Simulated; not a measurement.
## Y2H2C: relaxation of cell and atoms with r2SCAN+U

Crystal: Y2H2C.

```xyz
5
Lattice="3.6556 0.0000 0.0000 -1.8278 3.1658 0.0000 0.0000 0.0000 5.9973" Properties=species:S:1:pos:R:3 pbc="T T T"
Y     1.8278    1.0553    4.6389
Y     0.0000    2.1106    1.3584
C     0.0000    0.0000    0.0000
H     1.8278    1.0553    2.3569
H     0.0000    2.1106    3.6404
```

```
Program             : unnamed code
Task                : relaxation of cell and atoms
Functional          : r2SCAN
Potentials or basis : built-in PAW
Cutoff              : 500 eV (not typed: the program's choice for these potentials)
k mesh              : 8 × 8 × 5
Occupations         : fermi-dirac, width 0.05 eV
Spin                : no spin polarisation
Hubbard terms       : Y d U = 3 eV
Hubbard projectors  : ortho-atomic (the default)
Double counting     : fll (the default)
```

```json
{"Relaxed volume": "14.54 Å³/atom", "Relaxed cell": "a = 3.704 Å, b = 3.704 Å, c = 6.118 Å, α = 90.00°, β = 90.00°, γ = 120.00°", "Space group after relaxing (to 0.05 Å)": "P-3m1 (No. 164)", "Energy gained by relaxing": "10.6 meV/atom", "Ionic steps": "7", "Pressure after relaxing": "0.0 GPa", "Largest force after relaxing": "0.005 eV/Å", "Band gap on the k mesh": "0.28 eV, indirect (least direct gap 1.26 eV)"}
```

Forces on the atoms (eV/Å):
```
Y    0.000  0.000  0.005
Y    0.000  0.000 -0.005
C    0.000  0.000  0.000
H    0.000  0.000  0.000
H    0.000  0.000  0.000
```

Step by step:
| step | energy change (eV) | largest force (eV/Å) | volume (Å³) |
| --- | --- | --- | --- |
| 1 | 0.0000 | 0.4455 | 69.41 |
| 2 | -0.0333 | 0.4095 | 73.98 |
| 3 | -0.0513 | 0.0952 | 72.72 |
| 4 | -0.0520 | 0.0017 | 72.68 |
| 5 | -0.0532 | 0.0015 | 72.68 |
| 6 | -0.0531 | 0.0047 | 72.70 |
| 7 | -0.0532 | 0.0047 | 72.70 |

Final structure:
```
Y C H
1.0
     3.70428    0.00000    0.00000
    -1.85214    3.20800    0.00000
     0.00000    0.00000    6.11814
Y C H
2 1 2
Direct
  0.66667 0.33333 0.77906
  0.33333 0.66667 0.22094
  0.00000 0.00000 0.00000
  0.66667 0.33333 0.39042
  0.33333 0.66667 0.60958
```

Levels at points of the mesh, in eV from the valence-band top:
| k point | band 12 | band 13 | band 14 | band 15 | band 16 | band 17 |
| --- | --- | --- | --- | --- | --- | --- |
| (0.00, 0.00, 0.00) | -1.00 | -1.00 | 0.00 | 2.80 | 3.16 | 3.16 |
| (0.00, -0.50, 0.00) | -1.93 | -1.17 | -0.98 | 0.28 | 4.33 | 4.56 |

Eigenvalues of the final occupation matrices:
```tsv
site	spin	trace	eigenvalues
site 1	1	0.85	0.10 0.10 0.15 0.24 0.24
site 2	1	0.85	0.10 0.10 0.15 0.24 0.24
```

Wall time 41 s on 2 threads of Arm Neoverse V1, with other jobs on the host, peak memory 0.61 GiB.

Caveat: odd divisions of the mesh miss points on the zone boundary, where band edges often lie, so the gap on the mesh can be too wide; the plane-wave basis is chosen anew once the cell has moved, so the energies of steps on either side of that aren't comparable; the PAW data sets come from PBE, with cores solved anew for the run's functional, which leaves a small shift of forces and pressure; the U is typed as a test and isn't derived for this compound. Zero-point motion and thermal expansion aren't in these numbers.
